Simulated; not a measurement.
# AlPt: energies, forces and stress near the listed structure

Aim: see how energy, forces, stress and gap of AlPt answer to moves of single atoms, further strains and shifts, swapped elements, distortions that keep the symmetry. Nothing is relaxed unless a step says so.

Program: an electronic-structure code. Level of theory: DFT PBE, scalar-relativistic, plane waves, PAW. These are calculated values, not measurements.

1 further run of the same task is left out (it didn't finish).

**1. The starting structure**

It takes space group Pm-3m (No. 221, cubic). Conventional cell: a = 3.092 Å, b = 3.092 Å, c = 3.092 Å, α = 90.00°, β = 90.00°, γ = 90.00°. Al (site symmetry m-3m) has 8 Pt at 2.68 Å as nearest neighbours. Pt (site symmetry m-3m) is surrounded by 8 Al at 2.68 Å.

As a file:

```cif
data_structure
_symmetry_space_group_name_H-M 'Pm-3m'
_symmetry_Int_Tables_number 221
_cell_length_a 3.0915
_cell_length_b 3.0915
_cell_length_c 3.0915
_cell_angle_alpha 90.000
_cell_angle_beta 90.000
_cell_angle_gamma 90.000
_cell_volume 29.55
loop_
_atom_site_label
_atom_site_type_symbol
_atom_site_symmetry_multiplicity
_atom_site_Wyckoff_symbol
_atom_site_fract_x
_atom_site_fract_y
_atom_site_fract_z
_atom_site_occupancy
Al1 Al 1 a 0.00000 0.00000 0.00000 1
Pt1 Pt 1 b 0.50000 0.50000 0.50000 1
```

The structure comes from the Materials Project (structure only).

**2. One atom moved**

Against the listed cell: atom 1 (Al) moved by 0.15 Å.

input.yaml

```yaml
crystal:
  lattice:
    - [3.091546, 0.0, 0.0]
    - [0.0, 3.091546, 0.0]
    - [0.0, 0.0, 3.091546]
  atoms:
    - { symbol: Al, position: [0.0, 0.0485194139, 0.0] }
    - { symbol: Pt, position: [0.5, 0.5, 0.5] }
basis:
  ecutwfc: 420
kpoints:
  mp_grid: { grid: [12, 12, 12] }
hamiltonian:
  xc: pbe
scf:
  occupations: { method: gaussian, width: 0.1 }
output:
  forces: true
  stress: true
  eigenvalues: true
  write_density: true
  write_potential: true
  elf: true
  volumetric_format: npy
```

Started as:

```
> dft run input.yaml --threads 1 --pin off --max-ram 1331MiB --backend cpu --events-out ev --progress --plain --runs-dir out
```

What it wrote, cut to the lines that bear on the results:

```text
Warning: RAYON_NUM_THREADS=1 ignored (pool sized by the plan → 1); use --threads N
[...]
Pseudopotentials: kind: paw
Pseudopotential: Al, paw, valence charge 3, recommended cutoff 420 eV (normal), Al.paw
Pseudopotential: Pt, paw, valence charge 18, recommended cutoff 420 eV (normal), Pt.paw
Functional definition: PBE
[...]
Crystal: 2 atoms, lattice volume = 29.548 Å³
Basis set: ecut = 420 eV, 587 PW (Γ), exchange–correlation on 48×48×48 points (8 copies of the dense FFT grid, shifted against one another)
Bands: 15, of which v1, the nominal top of the filled ones, is band 11 counted from 1 (10 counted from 0)
Symmetry: 8 space group operations
Space group: P4mm (ITA 99), of the structure as read, at distance tolerance 3.1e-5 Å
k-points: 196 of 1728 (time reversal used)
[...]
SCF iter   1: F=—  HF=-13062.318646 eV  |F-HF|=—  |Δ(HF+E_count)|=         —  Δρ=2.05e-3  dr2=1.10e-3  ethr=1.77e-3  ⟨swp⟩=5.0  Hψ=14256  notcnv=0
[...]
SCF iter   6: F=-13062.319492 eV  HF=-13062.319492 eV  |F-HF|=5.46e-10  |Δ(HF+E_count)|=   2.11e-8  Δρ=3.87e-6  dr2=2.19e-9  ethr=1.01e-10  ⟨swp⟩=5.7  Hψ=15383  notcnv=0
[...]
SCF converged after 6 iterations
Free energy (F): -13062.319492 eV
[...]
E sigma→0 (E₀):  -13062.317941 eV
Entropy (-TS):   -0.003102 eV (-1.551 meV/atom)
Fermi energy:    16.917996 eV
[...]
--- Forces (eV/Å), atoms counted from 1 ---
  atom   1  Al     0.00000000    -0.57453573     0.00000000
  atom   2  Pt     0.00000000     0.57455227     0.00000000
[...]
--- Stress (GPa, compression-positive) ---
        1.458602       0.000000       0.000000
        0.000000       0.567661       0.000000
        0.000000       0.000000       1.458602
  P = ⅓ Tr σ = 1.1616 GPa (11.616 kbar)
--- Band table (eV; the first three rows and the last of 196) ---
  k-point 0: bands = ["-81.9372", "-36.1653", "-36.1653", "-36.1565", "5.3846", "11.3121", "11.3283", "14.2579", "14.2852", "14.2852", "20.8084", "20.8084", "20.8411", "25.8878", "25.9598"]
[...]
```

Wall time 9.2 s (1 thread of an Arm CPU, shared host); peak memory 0.36 GiB.

Density in a lattice plane of the grid's cell (edges 3.09 and 3.09 Å, at 0.049 of the third edge), which holds Al.

Ten even steps from '0' (0.06 e/Å³) to '9' (0.29 e/Å³):
```
000023555555555555532000
001134566655555666543110
112345666665556666654321
233456777666666677765433
455667777777777777776655
556677777777777777777665
556667778888888887776665
555666778899999887766655
555566778899999887766555
455566778999999987766555
555566778899999887766555
555666778899999887766655
556667778888888887776665
556677777777777777777665
455667777777777777776655
233456777666666677765433
112345666665556666654321
001134566655555666543110
000023555555555555532000
000013455555455555431000
```
Columns run along the first of these edges and rows up along the second, over one cell in 24 and 20 even steps from the bottom left corner. Atoms in the plane (fractional): Al at (0.00, 0.00).

ELF in the same plane.

Values, 12 rows by 12 columns:
```
0.07 0.03 0.08 0.30 0.39 0.36 0.33 0.36 0.39 0.30 0.08 0.03
0.04 0.08 0.25 0.43 0.43 0.37 0.34 0.37 0.43 0.43 0.25 0.08
0.21 0.30 0.43 0.48 0.42 0.35 0.32 0.35 0.42 0.48 0.43 0.30
0.35 0.39 0.43 0.42 0.36 0.31 0.29 0.31 0.36 0.42 0.43 0.39
0.34 0.36 0.37 0.35 0.31 0.28 0.26 0.28 0.31 0.35 0.37 0.36
0.32 0.33 0.34 0.32 0.29 0.26 0.25 0.26 0.29 0.32 0.34 0.33
0.34 0.36 0.37 0.35 0.31 0.28 0.26 0.28 0.31 0.35 0.37 0.36
0.35 0.39 0.43 0.42 0.36 0.31 0.29 0.31 0.36 0.42 0.43 0.39
0.21 0.30 0.43 0.48 0.42 0.35 0.32 0.35 0.42 0.48 0.43 0.30
0.04 0.08 0.25 0.43 0.43 0.37 0.34 0.37 0.43 0.43 0.25 0.08
0.07 0.03 0.08 0.30 0.39 0.36 0.33 0.36 0.39 0.30 0.08 0.03
0.15 0.07 0.04 0.21 0.35 0.34 0.32 0.34 0.35 0.21 0.04 0.07
```
Columns run along the first of these edges and rows up along the second, over one cell in 12 and 12 even steps from the bottom left corner. Atoms in the plane (fractional): Al at (0.00, 0.00).

Both are smooth fields of the valence electrons: close to the nuclei they are not physical.

Outside the cores ELF peaks at 0.57 on the Al–Pt line, 1.0 Å from Al.

Sizes of the forces (eV/Å): Al1 0.57, Pt2 0.57.

**3. One atom moved**

Against the listed cell: atom 2 (Pt) moved by 0.15 Å.

input.yaml

```yaml
crystal:
  lattice:
    - [3.091546, 0.0, 0.0]
    - [0.0, 3.091546, 0.0]
    - [0.0, 0.0, 3.091546]
  atoms:
    - { symbol: Al, position: [0.0, 0.0, 0.0] }
    - { symbol: Pt, position: [0.5228332362, 0.4603078848, 0.4839562471] }
basis:
  ecutwfc: 420
kpoints:
  mp_grid: { grid: [12, 12, 12] }
hamiltonian:
  xc: pbe
scf:
  occupations: { method: gaussian, width: 0.1 }
output:
  forces: true
  stress: true
  eigenvalues: true
  populations: true
```

Started as:

```
> dft run input.yaml --threads 1 --pin off --max-ram 1331MiB --backend cpu --events-out ev --progress --plain --runs-dir out
```

What it wrote, cut to the lines that bear on the results:

```text
Warning: RAYON_NUM_THREADS=1 ignored (pool sized by the plan → 1); use --threads N
[...]
Pseudopotentials: kind: paw
Pseudopotential: Al, paw, valence charge 3, recommended cutoff 420 eV (normal), Al.paw
Pseudopotential: Pt, paw, valence charge 18, recommended cutoff 420 eV (normal), Pt.paw
Functional definition: PBE
[...]
Crystal: 2 atoms, lattice volume = 29.548 Å³
Basis set: ecut = 420 eV, 587 PW (Γ), exchange–correlation on 48×48×48 points (8 copies of the dense FFT grid, shifted against one another)
Bands: 15, of which v1, the nominal top of the filled ones, is band 11 counted from 1 (10 counted from 0)
Symmetry: 1 space group operations
Space group: P1 (ITA 1), of the structure as read, at distance tolerance 3.1e-5 Å
k-points: 868 of 1728 (time reversal used)
[...]
SCF converged after 6 iterations
Free energy (F): -13062.318412 eV
[...]
E sigma→0 (E₀):  -13062.316861 eV
Entropy (-TS):   -0.003101 eV (-1.551 meV/atom)
Fermi energy:    16.917978 eV
[...]
--- Forces (eV/Å), atoms counted from 1 ---
  atom   1  Al     0.29197336    -0.48598016    -0.20747854
  atom   2  Pt    -0.29198284     0.48599200     0.20748579
[...]
--- Stress (GPa, compression-positive) ---
        1.276000      -1.105940      -0.470306
       -1.105940       0.869117       0.785219
       -0.470306       0.785219       1.387898
  P = ⅓ Tr σ = 1.1777 GPa (11.777 kbar)
--- Band table (eV; the first three rows and the last of 868) ---
  k-point 0: bands = ["-81.9373", "-36.1671", "-36.1628", "-36.1576", "5.3848", "11.3156", "11.3240", "14.2451", "14.2884", "14.2940", "20.8077", "20.8084", "20.8435", "25.9133", "25.9459"]
[...]
--- Löwdin populations: 2 sites ---
  site symbol       q [e]
     0     Al      3.1217
     1     Pt     17.7393
  spilling = 0.006618 (of n_electrons = 21.000000)
```

Run time: 37 s. Hardware: 1 thread of an Arm CPU, shared host; peak memory 0.65 GiB.

Per atom:

| atom | Löwdin electrons |
| --- | --- |
| Al1 | 3.12 |
| Pt2 | 17.74 |

Sizes of the forces (eV/Å): Al1 0.60, Pt2 0.60.

**4. A distortion of lower symmetry**

Against the listed cell: strain xx, yy, zz, yz, xz, xy = +4.3, +4.3, +4.3, -4.0, -4.0, +4.0 %.

input.yaml

```yaml
crystal:
  lattice:
    - [3.2235859297, 0.12366184, -0.12366184]
    - [0.12366184, 3.2235859297, -0.12366184]
    - [-0.12366184, -0.12366184, 3.2235859297]
  atoms:
    - { symbol: Al, position: [0.0, 0.0, 0.0] }
    - { symbol: Pt, position: [0.5, 0.5, 0.5] }
basis:
  ecutwfc: 420
kpoints:
  mp_grid: { grid: [12, 12, 12] }
hamiltonian:
  xc: pbe
scf:
  occupations: { method: gaussian, width: 0.1 }
output:
  forces: true
  stress: true
  eigenvalues: true
```

Started as:

```
> dft run input.yaml --threads 1 --pin off --max-ram 1331MiB --backend cpu --events-out ev --progress --plain --runs-dir out
```

What it wrote, cut to the lines that bear on the results:

```text
Warning: RAYON_NUM_THREADS=1 ignored (pool sized by the plan → 1); use --threads N
[...]
Pseudopotentials: kind: paw
Pseudopotential: Al, paw, valence charge 3, recommended cutoff 420 eV (normal), Al.paw
Pseudopotential: Pt, paw, valence charge 18, recommended cutoff 420 eV (normal), Pt.paw
Functional definition: PBE
[...]
Crystal: 2 atoms, lattice volume = 33.354 Å³
Basis set: ecut = 420 eV, 655 PW (Γ), exchange–correlation on 48×48×48 points (8 copies of the dense FFT grid, shifted against one another)
Bands: 15, of which v1, the nominal top of the filled ones, is band 11 counted from 1 (10 counted from 0)
Symmetry: 12 space group operations
Space group: R-3m (ITA 166), of the structure as read, at distance tolerance 3.2e-5 Å
k-points: 189 of 1728
[...]
SCF iter   1: F=—  HF=-13062.087517 eV  |F-HF|=—  |Δ(HF+E_count)|=         —  Δρ=1.84e-3  dr2=3.55e-4  ethr=1.77e-3  ⟨swp⟩=5.0  Hψ=13573  notcnv=0
[...]
SCF iter   6: F=-13062.088421 eV  HF=-13062.088421 eV  |F-HF|=8.00e-11  |Δ(HF+E_count)|=   1.58e-9  Δρ=1.33e-6  dr2=3.52e-10  ethr=5.32e-11  ⟨swp⟩=2.4  Hψ=9318  notcnv=0
[...]
SCF converged after 6 iterations
Free energy (F): -13062.088421 eV
[...]
E sigma→0 (E₀):  -13062.086549 eV
Entropy (-TS):   -0.003745 eV (-1.872 meV/atom)
Fermi energy:    14.390689 eV
[...]
--- Forces (eV/Å), atoms counted from 1 ---
  atom   1  Al     0.00000000     0.00000000    -0.00000000
  atom   2  Pt     0.00000000    -0.00000000     0.00000000
[...]
--- Stress (GPa, compression-positive) ---
      -14.992256      -1.624721       1.624721
       -1.624721     -14.992256       1.624721
        1.624721       1.624721     -14.992256
  P = ⅓ Tr σ = -14.9923 GPa (-149.923 kbar)
--- Band table (eV; the first three rows and the last of 189) ---
  k-point 0: bands = ["-84.0476", "-38.2845", "-38.2845", "-38.2239", "3.9990", "9.7511", "9.7511", "11.9185", "11.9185", "12.2905", "17.9958", "17.9958", "18.6122", "22.6136", "23.1782"]
[...]
```

Run time: 4.1 s. Hardware: 1 thread of an Arm CPU, shared host; peak memory 0.35 GiB.

**5. One atom moved**

The change: atom 2 (Pt) moved by 0.15 Å.

input.yaml

```yaml
crystal:
  lattice:
    - [3.091546, 0.0, 0.0]
    - [0.0, 3.091546, 0.0]
    - [0.0, 0.0, 3.091546]
  atoms:
    - { symbol: Al, position: [0.0, 0.0, 0.0] }
    - { symbol: Pt, position: [0.4840177051, 0.5015558559, 0.5457861536] }
basis:
  ecutwfc: 420
kpoints:
  mp_grid: { grid: [12, 12, 12] }
hamiltonian:
  xc: pbe
scf:
  occupations: { method: gaussian, width: 0.1 }
output:
  forces: true
  stress: true
  eigenvalues: true
  populations: true
```

Started as:

```
> dft run input.yaml --threads 1 --pin off --max-ram 1331MiB --backend cpu --events-out ev --progress --plain --runs-dir out
```

What it wrote, cut to the lines that bear on the results:

```text
Warning: RAYON_NUM_THREADS=1 ignored (pool sized by the plan → 1); use --threads N
[...]
Pseudopotentials: kind: paw
Pseudopotential: Al, paw, valence charge 3, recommended cutoff 420 eV (normal), Al.paw
Pseudopotential: Pt, paw, valence charge 18, recommended cutoff 420 eV (normal), Pt.paw
Functional definition: PBE
[...]
Crystal: 2 atoms, lattice volume = 29.548 Å³
Basis set: ecut = 420 eV, 587 PW (Γ), exchange–correlation on 48×48×48 points (8 copies of the dense FFT grid, shifted against one another)
Bands: 15, of which v1, the nominal top of the filled ones, is band 11 counted from 1 (10 counted from 0)
Symmetry: 1 space group operations
Space group: P1 (ITA 1), of the structure as read, at distance tolerance 3.1e-5 Å
k-points: 868 of 1728 (time reversal used)
[...]
SCF converged after 6 iterations
Free energy (F): -13062.319065 eV
[...]
E sigma→0 (E₀):  -13062.317514 eV
Entropy (-TS):   -0.003102 eV (-1.551 meV/atom)
Fermi energy:    16.917991 eV
[...]
--- Forces (eV/Å), atoms counted from 1 ---
  atom   1  Al    -0.20633276     0.02030715     0.54822138
  atom   2  Pt     0.20634301    -0.02030814    -0.54824023
[...]
--- Stress (GPa, compression-positive) ---
        1.363304      -0.032557      -0.884160
       -0.032557       1.474366       0.086947
       -0.884160       0.086947       0.666369
  P = ⅓ Tr σ = 1.1680 GPa (11.680 kbar)
--- Band table (eV; the first three rows and the last of 868) ---
  k-point 0: bands = ["-81.9373", "-36.1655", "-36.1651", "-36.1567", "5.3847", "11.3132", "11.3269", "14.2521", "14.2852", "14.2907", "20.8079", "20.8087", "20.8420", "25.8969", "25.9551"]
[...]
--- Löwdin populations: 2 sites ---
  site symbol       q [e]
     0     Al      3.1217
     1     Pt     17.7393
  spilling = 0.006618 (of n_electrons = 21.000000)
```

Run time: 37 s. Hardware: 1 thread of an Arm CPU, shared host; peak memory 0.65 GiB.

Per atom:

| atom | Löwdin electrons |
| --- | --- |
| Al1 | 3.12 |
| Pt2 | 17.74 |

(Part 1 of 2 ends here.)
